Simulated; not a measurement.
# ScH2Cl: what a guessed cell relaxes into

The task: take a trial cell of ScH2Cl to zero force and stress.

Computed with an electronic-structure code (DFT PBE, scalar-relativistic, plane waves, PAW, unless a step's input says otherwise).

## (1) The structure to begin with

Symmetry: I4/mmm, No. 139, tetragonal system. Conventional cell: a = 3.974 Å, b = 3.974 Å, c = 7.160 Å, α = 90.00°, β = 90.00°, γ = 90.00°. Around Sc (site symmetry 4/mmm) lie 8 H at 2.67 Å and 4 Cl at 2.81 Å. H (site symmetry -4m2) has 4 Sc at 2.67 Å and 4 Cl at 2.67 Å as nearest neighbours. Cl (site symmetry 4/mmm) has 8 H at 2.67 Å and 4 Sc at 2.81 Å as nearest neighbours.

Structure file:

```cif
data_structure
_symmetry_space_group_name_H-M 'P 1'
_symmetry_Int_Tables_number 1
_cell_length_a 4.5512
_cell_length_b 4.5512
_cell_length_c 4.5512
_cell_angle_alpha 128.229
_cell_angle_beta 128.229
_cell_angle_gamma 76.254
_cell_volume 56.54
loop_
_atom_site_label
_atom_site_type_symbol
_atom_site_fract_x
_atom_site_fract_y
_atom_site_fract_z
_atom_site_occupancy
Sc1 Sc 0.00000 0.00000 0.00000 1
H1 H 0.75000 0.25000 0.50000 1
H2 H 0.25000 0.75000 0.50000 1
Cl1 Cl 0.50000 0.50000 0.00000 1
```

A structure generator made this guess: species swapped into a database cell of VSnRh2 (I4/mmm, No. 139), with Cl on the V sites, Sc on the Sn sites and H on the Rh sites. Lengths come from tabulated atomic sizes and are only a guess.

## (2) Probe: one point on a coarse mesh

Input file input.yaml:

```yaml
crystal:
  lattice:
    - [-1.98693916, 1.98693916, 3.58020469]
    - [1.98693916, -1.98693916, 3.58020469]
    - [1.98693916, 1.98693916, -3.58020469]
  atoms:
    - { symbol: Sc, position: [0.0, 0.0, 0.0] }
    - { symbol: H, position: [0.75, 0.25, 0.5] }
    - { symbol: H, position: [0.25, 0.75, 0.5] }
    - { symbol: Cl, position: [0.5, 0.5, 0.0] }
basis:
  ecutwfc: 420
kpoints:
  mp_grid: { grid: [6, 6, 6] }
hamiltonian:
  xc: pbe
scf:
  occupations: { method: gaussian, width: 0.1 }
  lower_state_search: "off"
output:
  forces: true
  stress: true
  eigenvalues: true
```

On the command line:

```bash
$ dft run input.yaml --threads 1 --pin off --max-ram 2048MiB --backend cpu --events-out ev --progress --plain --runs-dir out
```

Log (excerpt; [...] marks lines left out):

```text
[...]
SCF converged after 6 iterations
Free energy (F): -3247.674098 eV
[...]
E sigma→0 (E₀):  -3247.672231 eV
Entropy (-TS):   -0.003733 eV (-0.933 meV/atom)
Fermi energy:    6.282461 eV
[...]
--- Forces (eV/Å), atoms counted from 1 ---
  atom   1  Sc     0.00000000     0.00000000     0.00000000
  atom   2  H      0.00000000     0.00000000     0.00000000
  atom   3  H     -0.00000000    -0.00000000     0.00000000
  atom   4  Cl    -0.00000000     0.00000000    -0.00000000
[...]
--- Stress (GPa, compression-positive) ---
      -10.416681       0.000000      -0.000000
        0.000000     -10.416681       0.000000
       -0.000000       0.000000      -7.290300
  P = ⅓ Tr σ = -9.3746 GPa (-93.746 kbar)
--- Band table (eV; the first three rows and the last of 30) ---
  k-point 0: bands = ["-45.1497", "-23.6756", "-23.6756", "-23.6608", "-9.9803", "2.1571", "2.1571", "2.2958", "2.6343", "5.7888", "6.3128", "6.7127", "6.7127", "6.7735"]
[...]
```

Run time: 2.4 s. Hardware: 1 thread of Intel Xeon Platinum 8488C (Sapphire Rapids), shared host; peak memory 0.39 GiB.

The probe gives pressure -9.4 GPa, largest force 0.00 eV/Å, gap on this mesh none (metal). A guess like this is first relaxed loosely on the coarse mesh.

## (3) A loose first relaxation

Changes to input.yaml since step 2:

```diff
@@ -23 +23,6 @@
   eigenvalues: true
+relax:
+  adjacent_minimum: "off"
+  f_tol: 0.04
+  max_steps: 70
+  cell: { stress_tol: 0.4 }
```

On the command line:

```bash
$ dft run input.yaml --threads 1 --pin off --max-ram 2048MiB --backend cpu --events-out ev --progress --plain --runs-dir out
```

Log:

```text
Warning: RAYON_NUM_THREADS=1 ignored (pool sized by the plan → 1); use --threads N
Engine: dft, x86_64-unknown-linux-gnu
Pseudopotentials: kind: paw
Pseudopotential: Sc, paw, valence charge 11, recommended cutoff 420 eV (normal), Sc.paw
Pseudopotential: H, paw, valence charge 1, recommended cutoff 420 eV (normal), H.paw
Pseudopotential: Cl, paw, valence charge 7, recommended cutoff 420 eV (normal), Cl.paw
Functional definition: PBE
  parameter kappa = 0.804
  parameter beta = 0.06672455060314922
  exchange = pbe_x(kappa = kappa, mu = beta*pi^2/3)
  correlation = pbe_c(beta = beta)
Crystal: 4 atoms, lattice volume = 56.538 Å³
Basis set: ecut = 420 eV, 1111 PW (Γ), exchange–correlation on 64×64×64 points (8 copies of the dense FFT grid, shifted against one another)
Bands: 14, of which v1, the nominal top of the filled ones, is band 10 counted from 1 (9 counted from 0)
Symmetry: 16 space group operations
Space group: I4/mmm (ITA 139), of the structure as read, at distance tolerance 3.8e-5 Å
k-points: 30 of 216
Non-local potential: Sc, projectors of the file, l = 0: 3, l = 1: 2, l = 2: 3, l = 3: 1
Non-local potential: H, projectors of the file, l = 0: 2, l = 1: 1
Non-local potential: Cl, projectors of the file, l = 0: 2, l = 1: 2, l = 2: 2
PAW form: soft (Blöchl's): semilocal exchange-correlation on the pseudo side does not see the compensation charge
PAW one-centre angular grid: Sc, 590 points (default); XC on 64 Gauss nodes
PAW one-centre angular grid: H, 110 points (default); XC on 64 Gauss nodes
PAW one-centre angular grid: Cl, 110 points (default); XC on 64 Gauss nodes
Initial density: superposition of atomic densities (neutral atoms: chi_scale 0, normalization atom), corrected by the library's trained network
Initial wavefunctions: pseudopotential atomic-orbital guess
Functional: x = pbe(κ = 0.804, μ = 0.2195149727645171), c = pbe(β = 0.06672455060314922)
SCF iter   1: F=—  HF=-3247.693059 eV  |F-HF|=—  |Δ(HF+E_count)|=         —  Δρ=1.05e-2  dr2=1.01e-1  ethr=1.77e-3  ⟨swp⟩=4.5  Hψ=1875  notcnv=0
preconditioner: auto → none  [insulator: Δε(μ)=0.104 eV  Ē_g=7.071 eV  σ=0.100 eV  W_gap=0.54  n_scr=14 (ndim 8)  ℏωp=17.1 eV  f_vac=0.000  D(μ)=0.43/eV (n_scr^D=0)  ε∞_Penn≈6.9]
SCF iter   2: F=—  HF=-3247.673987 eV  |F-HF|=—  |Δ(HF+E_count)|=   1.91e-2  Δρ=1.98e-3  dr2=2.49e-3  ethr=5.03e-4  ⟨swp⟩=2.0  Hψ=777  notcnv=0
SCF iter   3: F=—  HF=-3247.673990 eV  |F-HF|=—  |Δ(HF+E_count)|=   3.24e-6  Δρ=6.42e-4  dr2=1.27e-4  ethr=1.25e-5  ⟨swp⟩=2.3  Hψ=562  notcnv=0
SCF iter   4: F=—  HF=-3247.674099 eV  |F-HF|=—  |Δ(HF+E_count)|=   1.09e-4  Δρ=1.74e-4  dr2=2.16e-5  ethr=6.35e-7  ⟨swp⟩=2.0  Hψ=600  notcnv=0
SCF iter   5: F=—  HF=-3247.674098 eV  |F-HF|=—  |Δ(HF+E_count)|=   1.78e-6  Δρ=1.55e-5  dr2=1.29e-7  ethr=1.08e-7  ⟨swp⟩=2.6  Hψ=561  notcnv=0
SCF iter   6: F=-3247.674098 eV  HF=-3247.674098 eV  |F-HF|=4.43e-9  |Δ(HF+E_count)|=   8.09e-8  Δρ=4.18e-6  dr2=1.02e-8  ethr=5.00e-10  ⟨swp⟩=4.0  Hψ=1278  notcnv=0
SCF 1 converged in 6 iterations: F = -3247.674098 eV  dr2 = 1.02e-8
relax step   1: F+E_penalty+E_count = -3247.67409760 eV  Δ(F+E_penalty+E_count) = +0.000e0 eV  max|allowed force component| = 1.084e-19 eV/Å  Δτ_max = 0.0000 Å  P = -9.375 GPa  Ω = 56.538 Å³  (6 SCF iters, dr2 threshold 1.00e-7 eV, accepted)
Crystal: 4 atoms, lattice volume = 48.812 Å³
Basis set: ecut = 420 eV, 951 PW (Γ), exchange–correlation on 64×64×64 points (8 copies of the dense FFT grid, shifted against one another)
Initial density: handed on by an earlier stage of this run
Initial wavefunctions: those handed on with the density
iter 1 solved again at ethr=6.00e-4 eV; its pass at ethr=3.10e-3 eV (dr2=1.20e-1 eV) is discarded
SCF iter   1: F=—  HF=-3248.035362 eV  |F-HF|=—  |Δ(HF+E_count)|=         —  Δρ=1.16e-2  dr2=1.20e-1  ethr=6.00e-4  ⟨swp⟩=1.0  Hψ=2646  notcnv=0
preconditioner: auto → Kerker (q_TF=auto, 2.351 Å⁻¹)  [metal: Δε(μ)=0.008 eV  Ē_g=7.406 eV  σ=0.100 eV  W_gap=0.04  n_scr=14 (ndim 8)  ℏωp=18.4 eV  f_vac=0.000  D(μ)=0.82/eV (n_scr^D=0)]
SCF iter   2: F=—  HF=-3248.013223 eV  |F-HF|=—  |Δ(HF+E_count)|=   2.21e-2  Δρ=6.23e-3  dr2=3.59e-2  ethr=5.99e-4  ⟨swp⟩=2.0  Hψ=538  notcnv=0
preconditioner: auto → none  [insulator: Δε(μ)=0.100 eV  Ē_g=7.512 eV  σ=0.100 eV  W_gap=0.51  n_scr=14 (ndim 8)  ℏωp=18.4 eV  f_vac=0.000  D(μ)=0.71/eV (n_scr^D=0)  ε∞_Penn≈7.0]
SCF iter   3: F=—  HF=-3248.003270 eV  |F-HF|=—  |Δ(HF+E_count)|=   9.95e-3  Δρ=8.33e-4  dr2=4.37e-4  ethr=1.79e-4  ⟨swp⟩=2.0  Hψ=583  notcnv=0
SCF iter   4: F=—  HF=-3248.003284 eV  |F-HF|=—  |Δ(HF+E_count)|=   1.39e-5  Δρ=2.30e-4  dr2=3.53e-5  ethr=2.18e-6  ⟨swp⟩=1.9  Hψ=637  notcnv=0
SCF iter   5: F=—  HF=-3248.003282 eV  |F-HF|=—  |Δ(HF+E_count)|=   1.96e-6  Δρ=7.23e-5  dr2=1.76e-6  ethr=1.76e-7  ⟨swp⟩=2.0  Hψ=568  notcnv=0
SCF iter   6: F=-3248.003282 eV  HF=-3248.003282 eV  |F-HF|=1.66e-8  |Δ(HF+E_count)|=   4.32e-8  Δρ=1.09e-5  dr2=5.70e-8  ethr=2.00e-9  ⟨swp⟩=5.2  Hψ=1807  notcnv=0
SCF 2 converged in 6 iterations: F = -3248.003282 eV  dr2 = 5.70e-8
relax step   2: F+E_penalty+E_count = -3248.00328235 eV  Δ(F+E_penalty+E_count) = -3.292e-1 eV  max|allowed force component| = 4.337e-19 eV/Å  Δτ_max = 0.0000 Å  P = -3.209 GPa  Ω = 48.812 Å³  energy of the carried Pulay correction = +3.711e-3 eV  (6 SCF iters, dr2 threshold 4.00e-7 eV, accepted)
Crystal: 4 atoms, lattice volume = 45.638 Å³
Basis set: ecut = 420 eV, 895 PW (Γ), exchange–correlation on 64×64×64 points (8 copies of the dense FFT grid, shifted against one another)
iter 1 solved again at ethr=1.20e-4 eV; its pass at ethr=3.10e-3 eV (dr2=2.40e-2 eV) is discarded
SCF iter   1: F=—  HF=-3248.033433 eV  |F-HF|=—  |Δ(HF+E_count)|=         —  Δρ=5.45e-3  dr2=2.41e-2  ethr=1.20e-4  ⟨swp⟩=1.0  Hψ=2671  notcnv=0
preconditioner: auto → Kerker (q_TF=auto, 2.378 Å⁻¹)  [metal: Δε(μ)=0.023 eV  Ē_g=7.926 eV  σ=0.100 eV  W_gap=0.13  n_scr=10 (ndim 8)  ℏωp=19.0 eV  f_vac=0.000  D(μ)=0.85/eV (n_scr^D=0)]
SCF iter   2: F=—  HF=-3248.028210 eV  |F-HF|=—  |Δ(HF+E_count)|=   5.22e-3  Δρ=2.71e-3  dr2=3.34e-3  ethr=1.20e-4  ⟨swp⟩=2.3  Hψ=625  notcnv=0
SCF iter   3: F=—  HF=-3248.027403 eV  |F-HF|=—  |Δ(HF+E_count)|=   8.07e-4  Δρ=1.16e-3  dr2=7.69e-4  ethr=1.67e-5  ⟨swp⟩=1.9  Hψ=459  notcnv=0
SCF iter   4: F=—  HF=-3248.027243 eV  |F-HF|=—  |Δ(HF+E_count)|=   1.59e-4  Δρ=3.06e-4  dr2=3.07e-5  ethr=3.85e-6  ⟨swp⟩=2.0  Hψ=502  notcnv=0
SCF iter   5: F=—  HF=-3248.027259 eV  |F-HF|=—  |Δ(HF+E_count)|=   1.57e-5  Δρ=5.12e-5  dr2=7.84e-7  ethr=1.53e-7  ⟨swp⟩=2.0  Hψ=572  notcnv=0
SCF iter   6: F=-3248.027260 eV  HF=-3248.027260 eV  |F-HF|=4.48e-9  |Δ(HF+E_count)|=   7.98e-7  Δρ=9.31e-6  dr2=5.70e-8  ethr=2.00e-9  ⟨swp⟩=5.0  Hψ=1789  notcnv=0
SCF 3 converged in 6 iterations: F = -3248.027260 eV  dr2 = 5.70e-8
relax step   3: F+E_penalty+E_count = -3248.02725981 eV  Δ(F+E_penalty+E_count) = -2.398e-2 eV  max|allowed force component| = 1.220e-19 eV/Å  Δτ_max = 0.0000 Å  P = +1.369 GPa  Ω = 45.638 Å³  energy of the carried Pulay correction = +5.398e-3 eV  (6 SCF iters, dr2 threshold 4.00e-7 eV, accepted)
Crystal: 4 atoms, lattice volume = 46.535 Å³
Basis set: ecut = 420 eV, 903 PW (Γ), exchange–correlation on 64×64×64 points (8 copies of the dense FFT grid, shifted against one another)
iter 1 solved again at ethr=1.17e-5 eV; its pass at ethr=3.10e-3 eV (dr2=2.34e-3 eV) is discarded
SCF iter   1: F=—  HF=-3248.031188 eV  |F-HF|=—  |Δ(HF+E_count)|=         —  Δρ=1.68e-3  dr2=2.27e-3  ethr=1.17e-5  ⟨swp⟩=1.0  Hψ=2398  notcnv=0
preconditioner: auto → none  [insulator: Δε(μ)=0.133 eV  Ē_g=7.961 eV  σ=0.100 eV  W_gap=0.63  n_scr=10 (ndim 8)  ℏωp=18.9 eV  f_vac=0.000  D(μ)=0.68/eV (n_scr^D=0)  ε∞_Penn≈6.6]
SCF iter   2: F=—  HF=-3248.030630 eV  |F-HF|=—  |Δ(HF+E_count)|=   5.58e-4  Δρ=5.13e-4  dr2=1.76e-4  ethr=1.13e-5  ⟨swp⟩=2.3  Hψ=553  notcnv=0
SCF iter   3: F=—  HF=-3248.030588 eV  |F-HF|=—  |Δ(HF+E_count)|=   4.20e-5  Δρ=1.20e-4  dr2=4.98e-6  ethr=8.80e-7  ⟨swp⟩=2.3  Hψ=524  notcnv=0
iter 4 did not close the SCF: its close was put off for the readings that it lacked (scf_convergence_deferred on its scf_iter line)
SCF iter   4: F=-3248.030588 eV  HF=-3248.030588 eV  |F-HF|=6.26e-8  |Δ(HF+E_count)|=   7.26e-8  Δρ=2.07e-5  dr2=1.75e-7  ethr=2.49e-8  ⟨swp⟩=2.4  Hψ=587  notcnv=0
iter 5 did not close the SCF: its close was put off for the readings that it lacked (scf_convergence_deferred on its scf_iter line)
SCF iter   5: F=-3248.030588 eV  HF=-3248.030588 eV  |F-HF|=9.94e-9  |Δ(HF+E_count)|=   8.73e-9  Δρ=5.97e-6  dr2=6.32e-9  ethr=8.76e-10  ⟨swp⟩=2.2  Hψ=604  notcnv=0
SCF iter   6: F=-3248.030588 eV  HF=-3248.030588 eV  |F-HF|=3.87e-10  |Δ(HF+E_count)|=   1.12e-8  Δρ=1.16e-6  dr2=2.77e-10  ethr=3.16e-11  ⟨swp⟩=1.9  Hψ=1242  notcnv=0
SCF 4 converged in 6 iterations: F = -3248.030588 eV  dr2 = 2.77e-10
relax step   4: F+E_penalty+E_count = -3248.03058810 eV  Δ(F+E_penalty+E_count) = -3.328e-3 eV  max|allowed force component| = 1.491e-19 eV/Å  Δτ_max = 0.0000 Å  P = -0.004 GPa  Ω = 46.535 Å³  energy of the carried Pulay correction = +4.910e-3 eV  (6 SCF iters, dr2 threshold 4.00e-7 eV, accepted)
Basis set: ecut = 420 eV, 903 PW (Γ), exchange–correlation on 60×60×60 points (8 copies of the dense FFT grid, shifted against one another)
Initial wavefunctions: pseudopotential atomic-orbital guess (no wavefunctions were taken with the density)
iter 1 solved again at ethr=7.77e-8 eV; its pass at ethr=3.10e-3 eV (dr2=1.55e-5 eV) is discarded
SCF iter   1: F=—  HF=-3248.027315 eV  |F-HF|=—  |Δ(HF+E_count)|=         —  Δρ=3.52e-4  dr2=6.78e-6  ethr=7.77e-8  ⟨swp⟩=3.0  Hψ=3190  notcnv=0
preconditioner: auto → none  [insulator: Δε(μ)=0.104 eV  Ē_g=7.927 eV  σ=0.100 eV  W_gap=0.52  n_scr=10 (ndim 8)  ℏωp=18.9 eV  f_vac=0.000  D(μ)=0.71/eV (n_scr^D=0)  ε∞_Penn≈6.7]
SCF iter   2: F=—  HF=-3248.027343 eV  |F-HF|=—  |Δ(HF+E_count)|=   2.75e-5  Δρ=1.74e-4  dr2=1.40e-6  ethr=3.39e-8  ⟨swp⟩=2.2  Hψ=525  notcnv=0
SCF iter   3: F=—  HF=-3248.027356 eV  |F-HF|=—  |Δ(HF+E_count)|=   1.27e-5  Δρ=1.88e-5  dr2=7.29e-8  ethr=7.02e-9  ⟨swp⟩=2.0  Hψ=568  notcnv=0
iter 4 did not close the SCF: its close was put off for the readings that it lacked (scf_convergence_deferred on its scf_iter line)
SCF iter   4: F=-3248.027356 eV  HF=-3248.027356 eV  |F-HF|=1.76e-9  |Δ(HF+E_count)|=   7.84e-8  Δρ=1.93e-6  dr2=4.75e-10  ethr=3.64e-10  ⟨swp⟩=2.0  Hψ=576  notcnv=0
iter 5 did not close the SCF: its close was put off for the readings that it lacked (scf_convergence_deferred on its scf_iter line)
SCF iter   5: F=-3248.027356 eV  HF=-3248.027356 eV  |F-HF|=2.36e-11  |Δ(HF+E_count)|=   1.88e-9  Δρ=3.12e-7  dr2=1.51e-11  ethr=2.38e-12  ⟨swp⟩=2.1  Hψ=623  notcnv=0
SCF iter   6: F=-3248.027356 eV  HF=-3248.027356 eV  |F-HF|=4.55e-13  |Δ(HF+E_count)|=  3.27e-11  Δρ=4.85e-8  dr2=3.51e-13  ethr=1.00e-12  ⟨swp⟩=2.0  Hψ=1025  notcnv=0
SCF 5 converged in 6 iterations: F = -3248.027356 eV  dr2 = 3.51e-13
relax step   5: F+E_penalty+E_count = -3248.02735576 eV  Δ(F+E_penalty+E_count) = +3.232e-3 eV  max|allowed force component| = 3.795e-19 eV/Å  Δτ_max = 0.0000 Å  P = -0.060 GPa  Ω = 46.535 Å³  stress off target by 1.60e-1 GPa  SCF on the basis re-selected at this cell (its energy is not comparable with the rows above)  (6 SCF iters)
basis re-selected at this cell: Δ(F+E_penalty+E_count) = +3.232e-3 eV, ΔP = -0.056 GPa vs the last step (what re-selecting the basis moved, of the pressure what is left beyond the Pulay correction that the steps carried, after the strain that the cell walked since its last selection, with what the two solves' SCF thresholds leave and, on support functions, any second-order correction that the steps lacked; it is no measure of the basis error at this ecutwfc). The dense FFT grid was sized anew with the basis: this SCF ran on 30×30×30 points, the steps before it on 32×32×32, so part of this shift can come from that change (see relax.cell in the input reference). This SCF's stress stands 1.60e-1 GPa from its target on what of the cell is left free (relax.cell.stress_tol is 4.00e-1 GPa) and its largest allowed force component is 3.79e-19 eV/Å (relax.f_tol is 4.00e-2 eV/Å): within both
SCF converged after 6 iterations
Free energy (F): -3248.027356 eV
Harris-Foulkes:  -3248.027356 eV  (|F-HF|=4.55e-13)
Internal energy: -3248.023794 eV  (E = F + TS)
E sigma→0 (E₀):  -3248.025575 eV
Entropy (-TS):   -0.003562 eV (-0.890 meV/atom)
Fermi energy:    8.700670 eV
--- Per-component energies (eV) ---
  E_band       = -183.641501
  E_kinetic    = 450.003124
  E_local      = -1050.346431  (includes V_loc(G=0)·N_el)
  E_nonlocal   = 111.870744
  E_hartree    = 346.668428
  E_xc         = -230.466197
  E_vxc        = -275.925920  (∫ρ·V_xc dr)
  E_paw        = -1614.631563  (= ΣΔE_a)
  E_vpaw       = -112.577808  (= ΣTr[D̂ρ^β])
  E_aug_tail   = -0.002074  (compensation charges beyond the density's cutoff)
  E_ewald      = -1261.119824
  E_smearing   = -0.003562  (= −TS)
  E_closure    = -0.000000  (closes the sum)
  Σ components = -3248.027356   (vs F -3248.027356, Δ=0.00e0)
--- Forces (eV/Å), atoms counted from 1 ---
  atom   1  Sc     0.00000000     0.00000000     0.00000000
  atom   2  H      0.00000000    -0.00000000     0.00000000
  atom   3  H      0.00000000    -0.00000000     0.00000000
  atom   4  Cl     0.00000000     0.00000000     0.00000000
  max |Σ_I F_I| component: 1.08e-18 eV/Å
--- Stress (GPa, compression-positive) ---
       -0.159643       0.000000       0.000000
        0.000000      -0.159643       0.000000
        0.000000       0.000000       0.139452
  P = ⅓ Tr σ = -0.0599 GPa (-0.599 kbar)
--- Band table (eV; the first three rows and the last of 30) ---
  k-point 0: bands = ["-42.3541", "-20.9185", "-20.9185", "-20.8818", "-8.6647", "3.9505", "3.9505", "4.1716", "4.2717", "7.6938", "8.5324", "9.0957", "9.0957", "9.1450"]
  k-point 1: bands = ["-42.3517", "-20.9414", "-20.9326", "-20.8820", "-8.4564", "2.2882", "3.4824", "4.0924", "5.3653", "6.6776", "8.7334", "9.5215", "9.7034", "10.8503"]
  k-point 2: bands = ["-42.3471", "-20.9752", "-20.9610", "-20.8825", "-8.1848", "1.4378", "2.9513", "3.9481", "5.2400", "7.0230", "9.8669", "9.9249", "10.1502", "11.4408"]
  k-point 29: bands = ["-42.3523", "-20.9239", "-20.9239", "-20.9101", "-8.3812", "1.0682", "3.6836", "3.6836", "5.5312", "9.2811", "9.2956", "9.9758", "10.0685", "10.0685"]
--- Relaxed structure (4 steps of the walk, 4 accepted, 1 SCFs on fresh bases) ---
  F+E_penalty+E_count = -3248.02735576 eV   max|allowed force component| = 3.795e-19 eV/Å   (the final SCF, on the basis selected at the relaxed cell)
  cell:  # Å, volume = 46.5350 Å³
    - [-1.8523739615773551, 1.8523739615773551, 3.3904858087294447]
    - [1.8523739615773551, -1.8523739615773551, 3.3904858087294447]
    - [1.8523739615773551, 1.8523739615773551, -3.3904858087294447]
  atoms:
    - { symbol: Sc, position: [1.3457928296487266e-34, 1.1390840715520229e-34, -2.0481560404430098e-35] }
    - { symbol: H, position: [0.75, 0.25, 0.5] }
    - { symbol: H, position: [0.25, 0.75, 0.5] }
    - { symbol: Cl, position: [0.49999999999999994, 0.49999999999999994, 1.2423823468891738e-36] }
```

It took 7.5 s on 1 thread of Intel Xeon Platinum 8488C (Sapphire Rapids), shared host; peak memory 0.41 GiB.

Relaxation path:

| step | energy from step 1 (eV/cell) | largest force component (eV/Å) | pressure (GPa) | volume (Å³) |
| --- | --- | --- | --- | --- |
| 1 | 0.0000 | 0.0000 | -9.37 | 56.54 |
| 2 | -0.3292 | 0.0000 | -3.21 | 48.81 |
| 3 | -0.3532 | 0.0000 | 1.37 | 45.64 |
| 4 | -0.3565 | 0.0000 | 0.00 | 46.53 |
| 5 | -0.3533 | 0.0000 | -0.06 | 46.53 |

Step 1 is the start. Step 5 repeats the geometry before it on a plane-wave basis chosen anew for that cell, so its energy need not be comparable with the rows above.

Lengths and angles in the start's conventional setting:

|  | before | after | change |
| --- | --- | --- | --- |
| a (Å) | 3.974 | 3.705 | -6.8 % |
| b (Å) | 3.974 | 3.705 | -6.8 % |
| c (Å) | 7.160 | 6.781 | -5.3 % |
| volume (Å³/atom) | 14.13 | 11.63 | -17.7 % |
| shortest distance (Å) | 2.674 | 2.511 | -6.1 % |
| space group (0.01 Å) | I4/mmm | I4/mmm | same |

The run keeps the 16 symmetry operations of the start, so it could not have lowered the symmetry.

## (4) Spin check on a coarse mesh

Input file input.yaml:

```yaml
crystal:
  lattice:
    - [-1.8523739616, 1.8523739616, 3.3904858087]
    - [1.8523739616, -1.8523739616, 3.3904858087]
    - [1.8523739616, 1.8523739616, -3.3904858087]
  atoms:
    - { symbol: Sc, position: [0.0, 0.0, 0.0], spin: 1.0 }
    - { symbol: H, position: [0.75, 0.25, 0.5] }
    - { symbol: H, position: [0.25, 0.75, 0.5] }
    - { symbol: Cl, position: [0.5, 0.5, 0.0] }
basis:
  ecutwfc: 420
kpoints:
  mp_grid: { grid: [6, 6, 6] }
hamiltonian:
  xc: pbe
scf:
  occupations: { method: gaussian, width: 0.1 }
  lower_state_search: "off"
output:
  forces: true
  stress: true
  eigenvalues: true
  populations: true
magnetization:
  spin_polarized: true
```

On the command line:

```bash
$ dft run input.yaml --threads 1 --pin off --max-ram 2048MiB --backend cpu --events-out ev --progress --plain --runs-dir out
```

Log (excerpt; [...] marks lines left out):

```text
[...]
SCF converged after 15 iterations
Magnetization: -0.0000 μB (10.0000 up, 10.0000 down)
Absolute magnetization: 0.0000 μB (∫|ρ↑−ρ↓|, with the PAW one-centre terms)
Spin contamination: 0.0000 ħ² per cell (⟨S²⟩ above its minimum at these occupations)
Per-site moments (μB) at R_I (Å): [(-1.5576305944155348e-7, 1.035788879792911), (-1.1343142772853463e-7, 1.035788879792911), (-1.1343142771814851e-7, 1.035788879792911), (-6.399546039132788e-8, 1.035788879792911)]
Free energy (F): -3248.027356 eV
[...]
E sigma→0 (E₀):  -3248.025575 eV
Entropy (-TS):   -0.003562 eV (-0.890 meV/atom)
Fermi energy:    8.700670 eV
[...]
--- Forces (eV/Å), atoms counted from 1 ---
  atom   1  Sc    -0.00000000     0.00000000     0.00000000
  atom   2  H      0.00000000    -0.00000000     0.00000000
  atom   3  H      0.00000000    -0.00000000     0.00000000
  atom   4  Cl     0.00000000     0.00000000    -0.00000000
[...]
--- Stress (GPa, compression-positive) ---
       -0.159642       0.000000       0.000000
        0.000000      -0.159642      -0.000000
       -0.000000       0.000000       0.139452
  P = ⅓ Tr σ = -0.0599 GPa (-0.599 kbar)
--- Band table (eV; the first three rows and the last of 60) ---
  k-point 0 ↑: bands = ["-42.3541", "-20.9185", "-20.9185", "-20.8818", "-8.6647", "3.9505", "3.9505", "4.1716", "4.2717", "7.6938", "8.5324", "9.0957", "9.0957", "9.1450", "9.5472"]
[...]
--- Löwdin populations: 4 sites ---
  site symbol       q [e]    m [muB]
     0     Sc     10.1342    -0.0000
     1      H      1.2949    -0.0000
     2      H      1.2949    -0.0000
     3     Cl      7.1788    -0.0000
  spilling = 0.004862 (of n_electrons = 20.000000)
```

Wall time 4.2 s (1 thread of Intel Xeon Platinum 8488C (Sapphire Rapids), shared host); peak memory 0.39 GiB.

Per atom:

```csv
atom,Löwdin electrons
Sc1,10.13
H2,1.29
H3,1.29
Cl4,7.18
```

The same cell is solved with trial moments on Sc. The largest site moment that stays is 0.00 μB and the cell's total 0.00 μB. The workflow keeps spin only above 0.25 μB on a site, so the next run goes without spin.

(Continued in part 2 of 2.)
